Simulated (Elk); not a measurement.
Here is an Elk 11.2.3 (patched build) calculation.

File elk.in:

```
tasks
  0
  21

xctype
  22

rgkmax
  8.0

gmaxvr
  14.0

lmaxapw
  9

lmaxo
  8

nrmtscf
  1.5

nempty
  8

epspot
  1e-06

epsengy
  1e-05

maxscl
  120

stype
  3

swidth
  0.001837466

tforce
  .true.

plot1d
  10 80
  0.0 0.0 0.0
  0.5 0.0 0.5
  0.5 0.25 0.75
  0.375 0.375 0.75
  0.0 0.0 0.0
  0.5 0.5 0.5
  0.625 0.25 0.625
  0.5 0.25 0.75
  0.5 0.5 0.5
  0.375 0.375 0.75

sppath
  './'

avec
  0.00000000000 7.17066971483 7.17066971483
  7.17066971483 0.00000000000 7.17066971483
  7.17066971483 7.17066971483 0.00000000000

atoms
  2
  'Sb.in'
  3
  0.5000000000 0.5000000000 0.5000000000   0.000 0.000 0.000
  0.7500000000 0.7500000000 0.7500000000   0.000 0.000 0.000
  0.2500000000 0.2500000000 0.2500000000   0.000 0.000 0.000
  'In.in'
  1
  0.0000000000 0.0000000000 0.0000000000   0.000 0.000 0.000

ngridk
  6 6 6
```

Sb.in

```
 'Sb'                                       : spsymb
 'antimony'                                 : spname
  -51.0000                                  : spzn
   221954.9021                              : spmass
  0.280056E-06    2.6000    44.3358    600    : rminsp, rmt, rmaxsp, nrmt
  17                                        : nstsp
   1   0   1   2.00000  T                   : nsp, lsp, ksp, occsp, spcore
   2   0   1   2.00000  T
   2   1   1   2.00000  T
   2   1   2   4.00000  T
   3   0   1   2.00000  T
   3   1   1   2.00000  T
   3   1   2   4.00000  T
   3   2   2   4.00000  T
   3   2   3   6.00000  T
   4   0   1   2.00000  T
   4   1   1   2.00000  T
   4   1   2   4.00000  T
   4   2   2   4.00000  F
   4   2   3   6.00000  F
   5   0   1   2.00000  F
   5   1   1   1.00000  F
   5   1   2   2.00000  F
   1                                        : apword
    0.1500   0  F                           : apwe0, apwdm, apwve
   0                                        : nlx
   5                                        : nlorb
   0   2                                    : lorbl, lorbord
    0.1500   0  F                           : lorbe0, lorbdm, lorbve
    0.1500   1  F
   1   2                                    : lorbl, lorbord
    0.1500   0  F                           : lorbe0, lorbdm, lorbve
    0.1500   1  F
   2   2                                    : lorbl, lorbord
    0.1500   0  F                           : lorbe0, lorbdm, lorbve
    0.1500   1  F
   2   2                                    : lorbl, lorbord
    0.1500   0  F                           : lorbe0, lorbdm, lorbve
   -1.2137   0  T
   0   2                                    : lorbl, lorbord
    0.1500   0  F                           : lorbe0, lorbdm, lorbve
   -0.4804   0  T
```

The input In.in:

```
 'In'                                       : spsymb
 'indium'                                   : spname
  -49.0000                                  : spzn
   209300.4102                              : spmass
  0.285714E-06    2.6000    54.7600    600    : rminsp, rmt, rmaxsp, nrmt
  16                                        : nstsp
   1   0   1   2.00000  T                   : nsp, lsp, ksp, occsp, spcore
   2   0   1   2.00000  T
   2   1   1   2.00000  T
   2   1   2   4.00000  T
   3   0   1   2.00000  T
   3   1   1   2.00000  T
   3   1   2   4.00000  T
   3   2   2   4.00000  T
   3   2   3   6.00000  T
   4   0   1   2.00000  T
   4   1   1   2.00000  F
   4   1   2   4.00000  F
   4   2   2   4.00000  F
   4   2   3   6.00000  F
   5   0   1   2.00000  F
   5   1   1   1.00000  F
   1                                        : apword
    0.1500   0  F                           : apwe0, apwdm, apwve
   0                                        : nlx
   5                                        : nlorb
   0   2                                    : lorbl, lorbord
    0.1500   0  F                           : lorbe0, lorbdm, lorbve
    0.1500   1  F
   1   2                                    : lorbl, lorbord
    0.1500   0  F                           : lorbe0, lorbdm, lorbve
    0.1500   1  F
   2   2                                    : lorbl, lorbord
    0.1500   0  F                           : lorbe0, lorbdm, lorbve
    0.1500   1  F
   1   2                                    : lorbl, lorbord
    0.1500   0  F                           : lorbe0, lorbdm, lorbve
   -2.7840   0  T
   2   2                                    : lorbl, lorbord
    0.1500   0  F                           : lorbe0, lorbdm, lorbve
   -0.6687   0  T
```

Potentials or basis: APW+lo.

Run with:

```sh
$ OMP_NUM_THREADS=4 elk
```

(1) What does it give for the density of states at the Fermi level?

(2) Estimate the band gap along the path.

Results:

(1) 3.80 states/eV per cell.

(2) none (metal or under the smearing width).

Caveat: spin-orbit coupling is left out, which moves the levels of the heavy elements; some core charge leaks from the spheres.

Timing: the PBEsol band structure behind this (4 atoms in its input) needed 21 s of wall time on 4 threads of Arm Neoverse V2. The host was shared, so the time is rough.
